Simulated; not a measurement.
# YbH3 (Fm-3m): notebook

One crystal, YbH3, is run at these levels: PBE; tasks: single point.

All numbers are computed with an electronic-structure code; they aren't measurements. Logs are shortened: lines on timing, memory, paths and dates and some standing lists are left out, and cuts for length are marked.

### 1 Starting point

The structure is cubic, space group Fm-3m (No. 225). The conventional cell has a = 5.210 Å, b = 5.210 Å, c = 5.210 Å, α = 90.00°, β = 90.00°, γ = 90.00°. Around Yb (site symmetry m-3m) lie 8 H at 2.26 Å. H (site symmetry m-3m) is surrounded by 8 H at 2.26 Å. Around H (site symmetry -43m) lie 4 Yb at 2.26 Å and 4 H at 2.26 Å.

The cell comes from a database or a generator and needn't be the stable form of this composition.

### 2 Single point, PBE, collinear spin, ferromagnetic start

input.yaml

```yaml
crystal:
  lattice:
    - [0.0, 2.604971, 2.604971]
    - [2.604971, 0.0, 2.604971]
    - [2.604971, 2.604971, 0.0]
  atoms:
    - { symbol: Yb, position: [0.0, 0.0, 0.0], spin: 1.0 }
    - { symbol: H, position: [0.5, 0.5, 0.5] }
    - { symbol: H, position: [0.25, 0.25, 0.25] }
    - { symbol: H, position: [0.75, 0.75, 0.75] }
hamiltonian:
  xc: pbe
  pseudopotentials: { kind: paw }
magnetization:
  spin_polarized: true
  initial_magnetization: 1.0
  spin_locking: { lock_magnetization: hard }
kpoints:
  mp_grid: { grid: [7, 7, 7] }
scf:
  occupations: { method: fermi_dirac, width: 0.05 }
  lower_state_search: "off"
output:
  forces: true
  stress: true
  eigenvalues: true
```

Potentials or basis: built-in PAW.

Launch:

```sh
> dft run input.yaml --threads 2 --pin off --max-ram 5632MiB --backend cpu --events-out ev --progress --plain --runs-dir out
```

What it wrote:

```text
Warning: output.stress: scf.convergence.dr2_threshold = 1e-7 eV (the SCF's general default) is looser than the 4e-10 eV advised for a printed stress (1e-10 eV for each atom of the cell: 4). What an SCF threshold leaves in a stress goes as its square root, and in the free energy as the threshold itself, and one threshold admits the most on a small cell: of the crystals measured, under no hybrid functional and no lock of the moments, on runs that ended without the residual-converged pass, on stresses that held no estimate of that error, the worst erred by over 100 MPa in a component at 1e-7 eV an atom and by under 5 at 1e-10. Set scf.convergence.dr2_threshold to 4e-10 eV or tighter. The threshold is an SCF's pass mark: one that does not reach it within its budget of iterations ends unconverged, or closes short of it on a stop that the run arms, and scf.convergence.dr2_threshold's page says what that costs each kind of run
Warning: RAYON_NUM_THREADS=2 ignored (pool sized by the plan → 2); use --threads N
Engine: dft, aarch64-unknown-linux-gnu
Pseudopotentials: kind: paw
Pseudopotential: Yb, paw, valence charge 24, recommended cutoff 420 eV (normal), Yb.paw
Pseudopotential: H, paw, valence charge 1, recommended cutoff 420 eV (normal), H.paw
Functional definition: PBE
  parameter kappa = 0.804
  parameter beta = 0.06672455060314922
  exchange = pbe_x(kappa = kappa, mu = beta*pi^2/3)
  correlation = pbe_c(beta = beta)
Crystal: 4 atoms, lattice volume = 35.354 Å³
Basis set: ecut = 420 eV, 701 PW (Γ), exchange–correlation on 50×50×50 points (8 copies of the dense FFT grid, shifted against one another)
Bands: 18, of which v1, the nominal top of the filled ones, is band 14 counted from 1 (13 counted from 0)
Symmetry: 48 space group operations
Space group: Fm-3m (ITA 225), of the structure as read, at distance tolerance 3.3e-5 Å
Magnetic group: BNS 225.116 (UNI 1618), of the structure as read, at distance tolerance 3.3e-5 Å
k-points: 20 of 343
Non-local potential: Yb, projectors of the file, l = 0: 3, l = 1: 2, l = 2: 2, l = 3: 3
Non-local potential: H, projectors of the file, l = 0: 2, l = 1: 1
PAW form: soft (Blöchl's): semilocal exchange-correlation on the pseudo side does not see the compensation charge
PAW one-centre angular grid: Yb, 590 points (default); XC on 64 Gauss nodes
PAW one-centre angular grid: H, 110 points (default); XC on 64 Gauss nodes
Initial density: superposition of atomic densities (chi_scale 0.1, normalization cell)
Starting moments: Σ|m| = 1 μB on 1 of 4 sites
Initial wavefunctions: pseudopotential atomic-orbital guess
Functional: x = pbe(κ = 0.804, μ = 0.2195149727645171), c = pbe(β = 0.06672455060314922)
SCF iter   1: F=—  HF=-13845.765628 eV  |F-HF|=—  |Δ(HF+E_count)|=         —  Δρ=1.05e-1 (↑6.46e-2 ↓1.05e-1)  dr2=9.63e0  dr2_m=2.11e-1  M=1.000 μB ∫|m|=1.001 μB  β_m=0.30  ethr=3.10e-3  ⟨swp⟩=5.1  Hψ=3439  notcnv=0
preconditioner: auto → Kerker (q_TF=auto, 2.608 Å⁻¹)  [metal: Δε(μ)=0.027 eV  Ē_g=10.666 eV  σ=0.050 eV  W_gap=0.13  n_scr=14 (ndim 8)  ℏωp=31.2 eV  f_vac=0.000  D(μ)=11.20/eV (n_scr^D=258)]
spin=Collinear: Kerker preconditioning applied to the charge; magnetization (m = ρ↑ − ρ↓) channel mixes plain (no charge-response kernel on spin).
SCF iter   2: F=—  HF=-13844.701519 eV  |F-HF|=—  |Δ(HF+E_count)|=    1.06e0  Δρ=4.55e-2 (↑3.44e-2 ↓4.55e-2)  dr2=9.26e-1  dr2_m=2.16e-1  M=1.000 μB ∫|m|=1.000 μB  β_m=0.26  ethr=3.10e-3  ⟨swp⟩=3.4  Hψ=2346  notcnv=0
SCF iter   3: F=—  HF=-13844.216947 eV  |F-HF|=—  |Δ(HF+E_count)|=   4.85e-1  Δρ=3.36e-2 (↑3.19e-2 ↓3.36e-2)  dr2=1.64e0  dr2_m=2.25e-2  M=1.000 μB ∫|m|=1.000 μB  β_m=0.38  ethr=3.10e-3  ⟨swp⟩=3.5  Hψ=1852  notcnv=0  defer=7
SCF iter   4: F=—  HF=-13843.826300 eV  |F-HF|=—  |Δ(HF+E_count)|=   3.91e-1  Δρ=1.42e-2 (↑1.42e-2 ↓1.01e-2)  dr2=1.08e-1  dr2_m=3.00e-2  M=1.000 μB ∫|m|=1.000 μB  β_m=0.36  ethr=3.10e-3  ⟨swp⟩=2.7  Hψ=1400  notcnv=0  defer=3
SCF iter   5: F=—  HF=-13843.819609 eV  |F-HF|=—  |Δ(HF+E_count)|=   6.69e-3  Δρ=2.20e-2 (↑6.71e-3 ↓2.20e-2)  dr2=7.25e-2  dr2_m=5.64e-2  M=1.000 μB ∫|m|=1.000 μB  β_m=0.68  ethr=4.01e-4  ⟨swp⟩=2.9  Hψ=1432  notcnv=0  defer=6
SCF iter   6: F=—  HF=-13843.841631 eV  |F-HF|=—  |Δ(HF+E_count)|=   2.20e-2  Δρ=2.04e-3 (↑2.04e-3 ↓2.03e-3)  dr2=3.51e-3  dr2_m=4.58e-4  M=1.000 μB ∫|m|=1.000 μB  β_m=0.65  ethr=2.68e-4  ⟨swp⟩=3.0  Hψ=1303  notcnv=0  defer=6
SCF iter   7: F=—  HF=-13843.842343 eV  |F-HF|=—  |Δ(HF+E_count)|=   7.12e-4  Δρ=4.68e-3 (↑1.48e-3 ↓4.68e-3)  dr2=4.82e-3  dr2_m=2.56e-3  M=1.000 μB ∫|m|=1.000 μB  β_m=0.65  ethr=1.30e-5  ⟨swp⟩=2.1  Hψ=1348  notcnv=0  defer=6
SCF iter   8: F=—  HF=-13843.843096 eV  |F-HF|=—  |Δ(HF+E_count)|=   7.53e-4  Δρ=1.33e-3 (↑5.31e-4 ↓1.33e-3)  dr2=3.57e-4  dr2_m=2.43e-4  M=1.000 μB ∫|m|=1.000 μB  β_m=0.83  ethr=1.30e-5  ⟨swp⟩=2.2  Hψ=1117  notcnv=0  defer=6
SCF iter   9: F=—  HF=-13843.843178 eV  |F-HF|=—  |Δ(HF+E_count)|=   8.21e-5  Δρ=5.74e-4 (↑1.46e-4 ↓5.74e-4)  dr2=7.32e-5  dr2_m=3.99e-5  M=1.000 μB ∫|m|=1.000 μB  β_m=0.91  ethr=1.32e-6  ⟨swp⟩=2.5  Hψ=1293  notcnv=0  defer=6
SCF iter  10: F=—  HF=-13843.843174 eV  |F-HF|=—  |Δ(HF+E_count)|=   4.69e-6  Δρ=7.46e-5 (↑2.00e-5 ↓7.46e-5)  dr2=1.63e-6  dr2_m=3.91e-7  M=1.000 μB ∫|m|=1.000 μB  β_m=0.90  ethr=2.71e-7  ⟨swp⟩=2.4  Hψ=1180  notcnv=0  defer=6
SCF iter  11: F=—  HF=-13843.843174 eV  |F-HF|=—  |Δ(HF+E_count)|=   2.24e-7  Δρ=1.66e-5 (↑1.09e-5 ↓1.66e-5)  dr2=1.49e-7  dr2_m=1.20e-8  M=1.000 μB ∫|m|=1.000 μB  β_m=0.95  ethr=6.05e-9  ⟨swp⟩=2.0  Hψ=1221  notcnv=0  defer=6
SCF iter  12: F=-13843.843174 eV  HF=-13843.843174 eV  |F-HF|=5.80e-9  |Δ(HF+E_count)|=  5.20e-10  Δρ=4.57e-6 (↑2.28e-6 ↓4.57e-6)  dr2=1.26e-8  dr2_m=7.78e-10  M=1.000 μB ∫|m|=1.000 μB  ethr=3.70e-10  ⟨swp⟩=6.6  Hψ=3662  notcnv=0
SCF 1 converged in 12 iterations: F = -13843.843174 eV  dr2 = 1.26e-8
SCF converged after 12 iterations
Stability checked in part: among states of this total moment the steps that led to this state did not find it unstable. No probe was made; neither looks for a lower state of another moment (fixed_total_moment; see scf.lower_state_search)
Magnetization: 1.0000 μB (14.0000 up, 13.0000 down)
Absolute magnetization: 1.0000 μB (∫|ρ↑−ρ↓|, with the PAW one-centre terms)
Spin contamination: 0.0012 ħ² per cell (⟨S²⟩ above its minimum at these occupations)
Per-site moments (μB) at R_I (Å): [(0.5997532905678847, 0.930588063125223), (0.18232451993125057, 0.930588063125223), (0.07203942806451356, 0.930588063125223), (0.07203942806451351, 0.930588063125223)]
Free energy (F): -13843.843174 eV
Harris-Foulkes:  -13843.843174 eV  (|F-HF|=5.80e-9)
Internal energy: -13843.807495 eV  (E = F + TS)
E sigma→0 (E₀):  -13843.825334 eV
Entropy (-TS):   -0.035679 eV (-8.920 meV/atom)
Fermi energy:    11.788633 (↑ 13.392762, ↓ 10.345985) eV
--- Per-component energies (eV) ---
  E_band       = 14.180105
  E_kinetic    = 403.758581
  E_local      = -5957.321825  (includes V_loc(G=0)·N_el)
  E_nonlocal   = 526.973450
  E_hartree    = 2572.537485
  E_xc         = -195.658671
  E_vxc        = -245.362642  (∫ρ·V_xc dr)
  E_paw        = -7339.429140  (= ΣΔE_a)
  E_vpaw       = 141.049856  (= ΣTr[D̂ρ^β])
  E_aug_tail   = -0.003289  (compensation charges beyond the density's cutoff)
  E_ewald      = -3854.664086
  E_smearing   = -0.035679  (= −TS)
  E_closure    = 0.000000  (closes the sum)
  Σ components = -13843.843174   (vs F -13843.843174, Δ=0.00e0)
--- Forces (eV/Å), atoms counted from 1 ---
  atom   1  Yb    -0.00000000     0.00000000     0.00000000
  atom   2  H      0.00000000    -0.00000000    -0.00000000
  atom   3  H     -0.00000000     0.00000000    -0.00000000
  atom   4  H      0.00000000    -0.00000000    -0.00000000
  max |Σ_I F_I| component: 2.17e-19 eV/Å
--- Stress (GPa, compression-positive) ---
       -4.436133       0.000000       0.000000
       -0.000000      -4.436133       0.000000
        0.000000      -0.000000      -4.436133
  P = ⅓ Tr σ = -4.4361 GPa (-44.361 kbar)
--- Band table (eV; the first three rows and the last of 40) ---
  k-point 0 ↑: bands = ["-40.7985", "-12.7243", "-12.7243", "-12.7243", "2.2655", "8.7119", "9.5120", "9.5120", "9.5120", "9.7037", "9.7037", "9.7037", "11.6121", "13.2313", "13.8558", "13.8558", "13.8558", "16.5118"]
  k-point 1 ↑: bands = ["-40.7950", "-12.8041", "-12.7335", "-12.7335", "2.7001", "8.5716", "9.4664", "9.5223", "9.5223", "9.6847", "9.6847", "9.7043", "10.5481", "12.7255", "14.0573", "14.0573", "15.5946", "16.1706"]
  k-point 2 ↑: bands = ["-40.7874", "-12.9769", "-12.7541", "-12.7541", "3.8483", "7.9682", "9.2913", "9.5465", "9.5465", "9.6487", "9.6502", "9.6502", "9.7055", "11.9971", "14.0398", "14.0398", "16.4300", "16.4300"]
  k-point 19 ↓: bands = ["-40.5198", "-12.8212", "-12.7921", "-12.6605", "7.2030", "7.6802", "7.9210", "9.8826", "9.9181", "9.9239", "10.1450", "10.1805", "10.1860", "10.2169", "14.1222", "17.2686", "17.6753", "19.2527"]
```

It took 1.4 s on 2 threads of Arm Neoverse V2, shared host; peak memory 0.28 GiB.

What came out:

- Free energy: -13843.8432 eV
- Pressure: -4.4 GPa
- Net moment: 1.00 μB per cell
- Absolute moment: 1.00 μB per cell
- Site moments: Yb +0.60; H +0.18, +0.07 μB

Caveat: spin-orbit coupling is left out, which moves the levels of the heavy elements; the total moment is fixed, so each spin has its own Fermi level; without U or exact exchange the f levels are misplaced, which can close gaps and shift moments and volumes; the thresholds are loose for stress.

### 3 Single point, PBE, collinear spin, ferromagnetic start

input.yaml: that of step 2 with these lines changed.

```diff
@@ -6,3 +6,3 @@
   atoms:
-    - { symbol: Yb, position: [0.0, 0.0, 0.0], spin: 1.0 }
+    - { symbol: Yb, position: [0.0, 0.0, 0.0], spin: 1.2 }
     - { symbol: H, position: [0.5, 0.5, 0.5] }
@@ -15,3 +15,3 @@
   spin_polarized: true
-  initial_magnetization: 1.0
+  initial_magnetization: 1.2
   spin_locking: { lock_magnetization: hard }
```

Potentials or basis: built-in PAW.

Launch:

```sh
> dft run input.yaml --threads 2 --pin off --max-ram 5632MiB --backend cpu --events-out ev --progress --plain --runs-dir out
```

It took 1.4 s on 2 threads of Arm Neoverse V2, shared host; peak memory 0.28 GiB.

It converged, with:

- Free energy: -13843.4922 eV
- Pressure: -4.5 GPa
- Net moment: 1.20 μB per cell
- Absolute moment: 1.20 μB per cell
- Site moments: Yb +0.67; H +0.20, +0.09 μB

Caveat: spin-orbit coupling is left out, which moves the levels of the heavy elements; the total moment is fixed, so each spin has its own Fermi level; without U or exact exchange the f levels are misplaced, which can close gaps and shift moments and volumes; the thresholds are loose for stress.
